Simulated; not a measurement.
**La3ScAl8 (R3m): melt, quench and glass**

Aim: pack the atoms of La3ScAl8 (R3m) at random at 1.08 times the crystal's volume, melt them at 2760 K, quench, and relax to a glass.

Method: DFT PBEsol, scalar-relativistic, plane waves, PAW.

## Step 1: The structure to begin with

The cell holds 12 atoms (Al8La3Sc): a = 6.469 Å, b = 6.469 Å, c = 6.469 Å, α = 90.00°, β = 90.00°, γ = 90.00°.

Coordinates:

```cif
data_structure
_symmetry_space_group_name_H-M 'P 1'
_symmetry_Int_Tables_number 1
_cell_length_a 6.4691
_cell_length_b 6.4691
_cell_length_c 6.4691
_cell_angle_alpha 90.000
_cell_angle_beta 90.000
_cell_angle_gamma 90.000
_cell_volume 270.73
loop_
_atom_site_label
_atom_site_type_symbol
_atom_site_fract_x
_atom_site_fract_y
_atom_site_fract_z
_atom_site_occupancy
Al1 Al 0.03747 0.41778 0.06139 1
Al2 Al 0.69800 0.69029 0.65012 1
Al3 Al 0.44614 0.17139 0.62843 1
Al4 Al 0.99697 0.16238 0.53373 1
Al5 Al 0.04375 0.82035 0.01324 1
Al6 Al 0.05348 0.67526 0.30225 1
Al7 Al 0.85107 0.16444 0.25149 1
Al8 Al 0.63984 0.46759 0.39671 1
La1 La 0.36065 0.86540 0.20761 1
La2 La 0.34962 0.61729 0.76336 1
La3 La 0.64062 0.38282 0.96091 1
Sc1 Sc 0.68272 0.96198 0.98240 1
```

The host was relaxed before at PBEsol: a = 5.611 Å, b = 5.611 Å, c = 27.586 Å, α = 90.00°, β = 90.00°, γ = 120.00° (conventional cell), 20.890 Å³/atom.

## Step 2: Relaxing the overlaps of the random packing

input.yaml reads:

```yaml
crystal:
  lattice:
    - [6.4691315788, 0.0, 0.0]
    - [0.0, 6.4691315788, 0.0]
    - [0.0, 0.0, 6.4691315788]
  atoms:
    - { symbol: Al, position: [0.0374740389, 0.4177829827, 0.0613918887] }
    - { symbol: Al, position: [0.6979988599, 0.6902856537, 0.6501161127] }
    - { symbol: Al, position: [0.446136063, 0.1713907113, 0.6284321181] }
    - { symbol: Al, position: [0.9969716325, 0.1623786141, 0.5337324411] }
    - { symbol: Al, position: [0.0437482801, 0.820347834, 0.0132402658] }
    - { symbol: Al, position: [0.0534795189, 0.6752613951, 0.3022512552] }
    - { symbol: Al, position: [0.8510717812, 0.1644396851, 0.2514859455] }
    - { symbol: Al, position: [0.6398438849, 0.4675925504, 0.3967051902] }
    - { symbol: La, position: [0.3606456714, 0.8653991742, 0.207613675] }
    - { symbol: La, position: [0.349616311, 0.6172889571, 0.763357008] }
    - { symbol: La, position: [0.6406158807, 0.3828239787, 0.9609104585] }
    - { symbol: Sc, position: [0.6827190069, 0.9619821008, 0.9823995863] }
basis:
  ecutwfc: 420
kpoints:
  mp_grid: { grid: [1, 1, 1] }
hamiltonian:
  xc: pbesol
scf:
  occupations: { method: gaussian, width: 0.1 }
  convergence: { dr2_threshold: 0.0001 }
output:
  forces: true
  stress: false
  eigenvalues: true
relax:
  adjacent_minimum: "off"
  f_tol: 0.3
  max_steps: 10
```

Started as:

```console
dft run input.yaml --threads 8 --pin off --max-ram 14336MiB --backend cpu --events-out ev --progress --plain --runs-dir out
```

The log of the run:

```text
Warning: scf.convergence.dr2_threshold = 1e-4 eV is looser than this run's default, which is 1e-7 eV or tighter. The error in the forces grows as the threshold's square root, so leave the key out unless less accurate forces are enough
Warning: RAYON_NUM_THREADS=8 ignored (pool sized by the plan → 8); use --threads N
Engine: dft, x86_64-unknown-linux-gnu
Pseudopotentials: kind: paw
Pseudopotential: Al, paw, valence charge 3, recommended cutoff 420 eV (normal), Al.paw
Pseudopotential: La, paw, valence charge 11, recommended cutoff 420 eV (normal), La.paw
Pseudopotential: Sc, paw, valence charge 11, recommended cutoff 420 eV (normal), Sc.paw
Functional definition: PBEsol
  exchange = pbesol_x
  correlation = pbesol_c
Crystal: 12 atoms, lattice volume = 270.731 Å³
Basis set: ecut = 420 eV, 5257 PW (Γ), exchange–correlation on 90×90×90 points (8 copies of the dense FFT grid, shifted against one another)
Bands: 46, of which v1, the nominal top of the filled ones, is band 34 counted from 1 (33 counted from 0)
Symmetry: 1 space group operations
Space group: P1 (ITA 1), of the structure as read, at distance tolerance 6.5e-5 Å
k-points: 1
Non-local potential: Al, projectors of the file, l = 0: 2, l = 1: 2, l = 2: 1
Non-local potential: La, projectors of the file, l = 0: 3, l = 1: 2, l = 2: 2, l = 3: 3
Non-local potential: Sc, projectors of the file, l = 0: 3, l = 1: 2, l = 2: 3, l = 3: 1
PAW form: soft (Blöchl's): semilocal exchange-correlation on the pseudo side does not see the compensation charge
PAW frozen core: Al, regenerated for the run's functional, and the local potential with it (the file was generated under x = pbe(κ = 0.804, μ = 0.2195149727645171), c = pbe(β = 0.06672455060314922))
PAW frozen core: La, regenerated for the run's functional, and the local potential with it (the file was generated under x = pbe(κ = 0.804, μ = 0.2195149727645171), c = pbe(β = 0.06672455060314922))
PAW frozen core: Sc, regenerated for the run's functional, and the local potential with it (the file was generated under x = pbe(κ = 0.804, μ = 0.2195149727645171), c = pbe(β = 0.06672455060314922))
PAW one-centre angular grid: Al, 110 points (default); XC on 64 Gauss nodes
PAW one-centre angular grid: La, 590 points (default); XC on 64 Gauss nodes
PAW one-centre angular grid: Sc, 590 points (default); XC on 64 Gauss nodes
Initial density: superposition of atomic densities (neutral atoms: chi_scale 0, normalization atom), corrected by the library's trained network
Initial wavefunctions: pseudopotential atomic-orbital guess
Functional: x = pbesol(κ = 0.804, μ = 0.12345679012345678), c = pbesol(β = 0.046)
SCF iter   1: F=—  HF=-24779.152428 eV  |F-HF|=—  |Δ(HF+E_count)|=         —  Δρ=1.62e-2  dr2=2.10e0  ethr=1.77e-3  ⟨swp⟩=8.0  Hψ=238  notcnv=0
preconditioner: auto → Resta (q_TF=auto, 2.167 Å⁻¹)  ε∞=11.5  [insulator: Δε(μ)=0.229 eV  Ē_g=4.171 eV  σ=0.100 eV  W_gap=0.90  n_scr=32 (ndim 8)  ℏωp=13.5 eV  f_vac=0.000  D(μ)=6.06/eV (n_scr^D=32)  ε∞_Penn≈11.5]
SCF iter   2: F=—  HF=-24778.813868 eV  |F-HF|=—  |Δ(HF+E_count)|=   3.39e-1  Δρ=8.67e-3  dr2=4.80e-1  ethr=1.77e-3  ⟨swp⟩=3.0  Hψ=69  notcnv=0  defer=4
SCF iter   3: F=—  HF=-24778.703441 eV  |F-HF|=—  |Δ(HF+E_count)|=   1.10e-1  Δρ=2.24e-3  dr2=3.03e-2  ethr=7.06e-4  ⟨swp⟩=3.0  Hψ=69  notcnv=0  defer=4
SCF iter   4: F=—  HF=-24778.698592 eV  |F-HF|=—  |Δ(HF+E_count)|=   4.85e-3  Δρ=8.34e-4  dr2=3.56e-3  ethr=4.46e-5  ⟨swp⟩=2.0  Hψ=84  notcnv=0  defer=4
SCF iter   5: F=—  HF=-24778.698272 eV  |F-HF|=—  |Δ(HF+E_count)|=   3.19e-4  Δρ=3.65e-4  dr2=1.15e-3  ethr=5.23e-6  ⟨swp⟩=2.0  Hψ=75  notcnv=0  defer=4
SCF iter   6: F=—  HF=-24778.698153 eV  |F-HF|=—  |Δ(HF+E_count)|=   1.20e-4  Δρ=9.07e-5  dr2=4.54e-5  ethr=1.70e-6  ⟨swp⟩=2.0  Hψ=53  notcnv=0  defer=4
SCF iter   7: F=-24778.698147 eV  HF=-24778.698149 eV  |F-HF|=1.67e-6  |Δ(HF+E_count)|=   3.90e-6  Δρ=2.88e-5  dr2=3.96e-6  ethr=6.68e-8  ⟨swp⟩=15.0  Hψ=244  notcnv=0
SCF 1 converged in 7 iterations: F = -24778.698147 eV  dr2 = 3.96e-6
relax step   1: F+E_penalty+E_count = -24778.69814715 eV  Δ(F+E_penalty+E_count) = +0.000e0 eV  max|allowed force component| = 8.625e0 eV/Å  Δτ_max = 0.0000 Å  (7 SCF iters, accepted)
[... 10 lines left out ...]
relax step   2: F+E_penalty+E_count = -24785.28543061 eV  Δ(F+E_penalty+E_count) = -6.587e0 eV  max|allowed force component| = 4.603e0 eV/Å  Δτ_max = 0.1946 Å  (6 SCF iters, accepted)
[... 19 lines left out ...]
relax step   4: F+E_penalty+E_count = -24791.91069441 eV  Δ(F+E_penalty+E_count) = -2.691e0 eV  max|allowed force component| = 1.750e0 eV/Å  Δτ_max = 0.1943 Å  (6 SCF iters, accepted)
[... 1 line left out ...]
relax step   6: F+E_penalty+E_count = -24794.50492296 eV  Δ(F+E_penalty+E_count) = -1.153e0 eV  max|allowed force component| = 1.392e0 eV/Å  Δτ_max = 0.1950 Å  (6 SCF iters, accepted)
[... 1 line left out ...]
relax step   8: F+E_penalty+E_count = -24795.98399313 eV  Δ(F+E_penalty+E_count) = -5.233e-1 eV  max|allowed force component| = 5.263e-1 eV/Å  Δτ_max = 0.1977 Å  (6 SCF iters, accepted)
[... 20 lines left out ...]
relax step  10: F+E_penalty+E_count = -24796.41165043 eV  Δ(F+E_penalty+E_count) = -1.709e-1 eV  max|allowed force component| = 3.674e-1 eV/Å  Δτ_max = 0.1945 Å  (6 SCF iters, accepted)
Step failed. What follows is not a result of the run: it is the report of the last solve that finished, which converged after 6 SCF iterations.
Free energy (F): -24796.411650 eV
Harris-Foulkes:  -24796.411651 eV  (|F-HF|=4.37e-7)
Internal energy: -24796.411650 eV  (E = F + TS)
E sigma→0 (E₀):  -24796.411650 eV
Fermi energy:    8.762789 eV
--- Per-component energies (eV) ---
  E_band       = -275.669042
  E_kinetic    = 1017.261784
  E_local      = -2406.597506  (includes V_loc(G=0)·N_el)
  E_nonlocal   = 461.286888
  E_hartree    = 897.460846
  E_xc         = -833.796004
  E_vxc        = -803.664118  (∫ρ·V_xc dr)
  E_paw        = -20555.592200  (= ΣΔE_a)
  E_vpaw       = -338.892016  (= ΣTr[D̂ρ^β])
  E_aug_tail   = -0.000010  (compensation charges beyond the density's cutoff)
  E_ewald      = -3377.226115
  E_core_change = 0.790666  (= ΣΔE_core)
  E_smearing   = -0.000000  (= −TS)
  E_closure    = 0.000000  (closes the sum)
  Σ components = -24796.411650   (vs F -24796.411650, Δ=0.00e0)
--- Forces (eV/Å), atoms counted from 1 ---
  atom   1  Al    -0.09434032     0.17783187     0.04238972
  atom   2  Al     0.02149437     0.01099116     0.02566588
  atom   3  Al    -0.14601554    -0.08777579     0.10157781
  atom   4  Al     0.04105747     0.06676397    -0.06372705
  atom   5  Al    -0.06212453     0.02897442    -0.11416608
  atom   6  Al    -0.03720489     0.20019220     0.21135022
  atom   7  Al     0.06104144     0.02537353     0.05294319
  atom   8  Al    -0.05750691    -0.36739956    -0.11734538
  atom   9  La    -0.04767391    -0.18486565    -0.11262493
  atom  10  La     0.15870451    -0.11321587    -0.07527823
  atom  11  La     0.01841159     0.07663420    -0.01833519
  atom  12  Sc     0.14414314     0.16673882     0.06757314
  max |Σ_I F_I| component: 2.43e-4 eV/Å
--- Band table (eV) ---
[... 1 line left out ...]
End of that report.
Error: geometry relaxation did not converge after 10 steps: max|allowed force component| = 3.67e-1 eV/Å (threshold 3.0e-1). Raise `relax.max_steps` over both its present limit and 10, loosen `relax.f_tol`, or start from a geometry closer to equilibrium. Where this run's directory can be resumed (`checkpoint.write`), a resume goes on for up to `relax.max_steps` more
```

Wall time 6 s (8 threads of Intel Xeon Platinum 8375C at 2.90GHz (Ice Lake), shared host); peak memory 0.48 GiB.

The steps of the relaxation:

```tsv
step	energy from step 1 (eV/cell)	largest force component (eV/Å)
1	0.0000	8.6254
2	-6.5873	4.6031
3	-10.5212	2.8624
4	-13.2125	1.7503
5	-14.6536	1.3322
6	-15.8068	1.3924
7	-16.7625	0.7041
8	-17.2858	0.5263
9	-17.5426	0.4194
10	-17.7135	0.3674
```

Step 1 is the start. It did not converge within 10 steps.

The atom that moved most is Al2, by 1.31 Å.

## Step 3: The hot run at 2760 K

input.yaml reads:

```yaml
crystal:
  lattice:
    - [6.4691315788, 0.0, 0.0]
    - [0.0, 6.4691315788, 0.0]
    - [0.0, 0.0, 6.4691315788]
  atoms:
    - { symbol: Al, position: [0.1755326795, 0.2901700139, 0.0198709824] }
    - { symbol: Al, position: [0.800186074, 0.8480510766, 0.5763107389] }
    - { symbol: Al, position: [0.3963805603, 0.1484050816, 0.686331534] }
    - { symbol: Al, position: [0.9642014425, 0.2103490992, 0.6714981674] }
    - { symbol: Al, position: [0.0346669406, 0.8444020551, -0.0638586486] }
    - { symbol: Al, position: [-0.0499476624, 0.5676513076, 0.3097936679] }
    - { symbol: Al, position: [0.9279786517, 0.1619580599, 0.2811429908] }
    - { symbol: Al, position: [0.6056315214, 0.3436657568, 0.4083472361] }
    - { symbol: La, position: [0.3186767768, 0.8895823079, 0.2874773804] }
    - { symbol: La, position: [0.2862323911, 0.604569555, 0.6514058261] }
    - { symbol: La, position: [0.6769352187, 0.4801270406, 0.9469121049] }
    - { symbol: Sc, position: [0.6638462903, 1.008042412, 0.9764040077] }
basis:
  ecutwfc: 420
kpoints:
  mp_grid: { grid: [1, 1, 1] }
hamiltonian:
  xc: pbesol
scf:
  occupations: { method: gaussian, width: 0.1 }
  convergence: { dr2_threshold: 1.0e-06 }
output:
  forces: true
  stress: true
  eigenvalues: true
md:
  timestep: 3.0
  n_steps: 240
  ensemble: nvt_langevin
  friction: 0.04
  temperature: 2760
  initial_velocities: maxwell_boltzmann
  seed: 313874
```

Started as:

```console
dft run input.yaml --threads 8 --pin off --max-ram 14336MiB --backend cpu --events-out ev --progress --plain --runs-dir out
```

The log of the run (excerpt; [...] marks lines left out):

```text
Warning: md: disabling space-group detection — thermal motion breaks the input geometry's symmetry, so no spatial operation reduces the k-mesh or symmetrises the density; time reversal is kept, so that k and −k are solved as one point where they differ and the mesh holds both, and exact [...]
Warning: scf.convergence.dr2_threshold = 1e-6 eV is looser than this run's default, which is 1e-7 eV or tighter. The error in the forces grows as the threshold's square root, so leave the key out unless less accurate forces are enough
Warning: output.stress: scf.convergence.dr2_threshold = 1e-6 eV is looser than the 1.2e-9 eV advised for a printed stress (1e-10 eV for each atom of the cell: 12). What an SCF threshold leaves in a stress goes as its square root, and in the free energy as the threshold itself, and one [...]
Warning: RAYON_NUM_THREADS=8 ignored (pool sized by the plan → 8); use --threads N
[...]
md step     0: t =     0.00 fs  T =  2530.0 K  F+E_penalty+E_count = -24796.41165023 eV  E_kin = 3.924334 eV  P_inst = 1.5256 GPa  (7 SCF iters)
[...]
md step     9: t =    27.00 fs  T =  2267.1 K  F+E_penalty+E_count = -24794.70008060 eV  E_kin = 3.516482 eV  P_inst = 3.4298 GPa  (5 SCF iters)
[...]
md step    18: t =    54.00 fs  T =  3538.9 K  F+E_penalty+E_count = -24794.09513345 eV  E_kin = 5.489285 eV  P_inst = 2.9317 GPa  (5 SCF iters)
[...]
md step    27: t =    81.00 fs  T =  3238.3 K  F+E_penalty+E_count = -24792.36101491 eV  E_kin = 5.023058 eV  P_inst = 3.6547 GPa  (5 SCF iters)
[...]
md step    36: t =   108.00 fs  T =  4249.4 K  F+E_penalty+E_count = -24792.34524217 eV  E_kin = 6.591338 eV  P_inst = 5.2454 GPa  (5 SCF iters)
md step    37: t =   111.00 fs  T =  2945.2 K  F+E_penalty+E_count = -24792.62083901 eV  E_kin = 4.568393 eV  P_inst = 4.3267 GPa  (5 SCF iters)
md step    38: t =   114.00 fs  T =  2786.9 K  F+E_penalty+E_count = -24792.89903126 eV  E_kin = 4.322799 eV  P_inst = 4.1262 GPa  (5 SCF iters)
```

## Step 4: The output, continued: melt, thermostat set to 2760 K

The log, continued (excerpt; [...] marks lines left out):

```text
md step    39: t =   117.00 fs  T =  2582.3 K  F+E_penalty+E_count = -24793.11995720 eV  E_kin = 4.005466 eV  P_inst = 3.9807 GPa  (5 SCF iters)
[...]
md step    68: t =   204.00 fs  T =  3172.3 K  F+E_penalty+E_count = -24793.12347793 eV  E_kin = 4.920672 eV  P_inst = 5.2760 GPa  (5 SCF iters)
[...]
md step    97: t =   291.00 fs  T =  1666.3 K  F+E_penalty+E_count = -24791.68918228 eV  E_kin = 2.584617 eV  P_inst = 6.4971 GPa  (5 SCF iters)
[...]
md step   126: t =   378.00 fs  T =  2151.6 K  F+E_penalty+E_count = -24791.20845283 eV  E_kin = 3.337358 eV  P_inst = 7.8300 GPa  (6 SCF iters)
[...]
md step   153: t =   459.00 fs  T =  2094.5 K  F+E_penalty+E_count = -24791.76524965 eV  E_kin = 3.248815 eV  P_inst = 7.0219 GPa  (4 SCF iters)
md step   154: t =   462.00 fs  T =  2240.2 K  F+E_penalty+E_count = -24791.73169037 eV  E_kin = 3.474866 eV  P_inst = 7.0891 GPa  (5 SCF iters)
```

## Step 5: The log goes on: melt, thermostat set to 2760 K

The log, continued (excerpt; [...] marks lines left out):

```text
md step   155: t =   465.00 fs  T =  3305.7 K  F+E_penalty+E_count = -24791.74654619 eV  E_kin = 5.127529 eV  P_inst = 7.6265 GPa  (5 SCF iters)
[...]
md step   176: t =   528.00 fs  T =  3830.4 K  F+E_penalty+E_count = -24792.42907039 eV  E_kin = 5.941441 eV  P_inst = 6.7358 GPa  (5 SCF iters)
[...]
md step   197: t =   591.00 fs  T =  2678.7 K  F+E_penalty+E_count = -24794.61994301 eV  E_kin = 4.154949 eV  P_inst = 4.5147 GPa  (4 SCF iters)
[...]
  atom   7  Al    -0.05478834    -0.41750285     1.23256614
  atom   8  Al     0.75463992     2.42581375     1.96828475
[...]
--- Stress (GPa, compression-positive) ---
        4.187484      -1.168366       0.589472
       -1.168365       6.838806       4.738507
        0.589472       4.738506       2.794325
  P = ⅓ Tr σ = 4.6069 GPa (46.069 kbar)
--- Band table (eV) ---
[...]
--- MD trajectory: 240 steps, t = 0.0 → 720.0 fs ---
  final state: T = 3069.8 K   F+E_penalty+E_count = -24792.66114256 eV   E_kin = 4.761608 eV
```

It took 96 s on 8 threads of Intel Xeon Platinum 8375C at 2.90GHz (Ice Lake), shared host; peak memory 0.51 GiB.

## Step 6: The trajectory

The trajectory, every 10 steps (energies from step 0); msd is the mean square displacement from the start, the centre of mass held:

```tsv
time (fs)	T (K)	potential energy change (meV/atom)	pressure (GPa)	msd Al (Å²)	msd Sc (Å²)	msd La (Å²)
0.0	2530	0.0	1.5	0.000	0.000	0.000
30.0	2419	145.4	3.3	0.122	0.012	0.012
60.0	4029	233.4	3.2	0.230	0.057	0.039
90.0	2270	370.8	3.5	0.443	0.021	0.102
120.0	3617	261.0	4.6	0.317	0.110	0.076
150.0	2220	352.2	6.1	0.375	0.247	0.054
180.0	2357	496.4	8.5	0.498	0.158	0.044
210.0	4215	293.2	6.0	0.590	0.502	0.024
240.0	2173	362.2	5.7	0.771	0.773	0.058
270.0	2819	279.7	5.1	0.809	0.545	0.098
300.0	2057	350.5	6.6	0.945	0.566	0.116
330.0	2177	433.6	6.5	0.826	0.545	0.153
360.0	2687	411.3	8.3	0.810	0.627	0.188
390.0	1571	399.0	6.3	0.864	0.592	0.186
420.0	2008	301.8	4.6	0.799	0.821	0.221
450.0	2876	373.5	7.3	0.714	0.935	0.247
480.0	2304	405.9	6.6	1.130	0.608	0.235
510.0	3622	315.5	6.1	1.241	0.619	0.171
540.0	3033	325.0	5.4	1.727	0.971	0.125
570.0	2470	252.2	5.2	2.459	0.791	0.157
600.0	3278	145.0	4.5	2.780	1.610	0.160
630.0	2466	222.9	4.3	2.913	2.654	0.183
660.0	1811	291.6	5.9	3.127	3.264	0.205
690.0	2964	254.0	5.6	3.219	2.787	0.247
720.0	3070	312.5	6.5	3.195	2.475	0.298
```

time (fs), T (K) and a bar:
```
      0.0       2530 ###########
     30.0       2419 ##########
     63.0       4271 ############################
     93.0       2717 #############
    126.0       3143 #################
    156.0       2287 #########
    189.0       3605 ######################
    219.0       3541 #####################
    249.0       2256 #########
    282.0       2692 #############
    312.0       2441 ###########
    345.0       2539 ############
    375.0       2234 #########
    408.0       2698 #############
    438.0       1315 
    471.0       4501 ##############################
    501.0       2551 ############
    531.0       3452 ####################
    564.0       3002 ################
    594.0       2512 ###########
    627.0       2404 ##########
    657.0       2093 #######
    690.0       2964 ################
    720.0       3070 #################
```

Pair distribution over the second half of the run:

```tsv
r (Å)	g Al–Al	g Al–La	g La–La
0.68	0.00	0.00	0.00
0.84	0.00	0.00	0.00
1.00	0.00	0.00	0.00
1.16	0.00	0.00	0.00
1.32	0.00	0.00	0.00
1.48	0.00	0.00	0.00
1.64	0.00	0.00	0.00
1.80	0.00	0.00	0.00
1.96	0.00	0.00	0.00
2.12	0.21	0.00	0.00
2.28	0.77	0.00	0.00
2.44	2.37	0.06	0.00
2.60	2.57	0.27	0.00
2.76	2.20	1.26	1.22
2.92	1.47	2.38	2.30
3.08	1.01	2.16	1.39
```

First peaks of g(r) (not always the tallest), and, where a minimum follows, the mean number of second-named atoms round a first-named one up to the next minimum:

```tsv
pair	peak (Å)	height	minimum (Å)	neighbours
Al–Al	2.52	2.8	-	-
```

(Continued in part 2 of 4.)
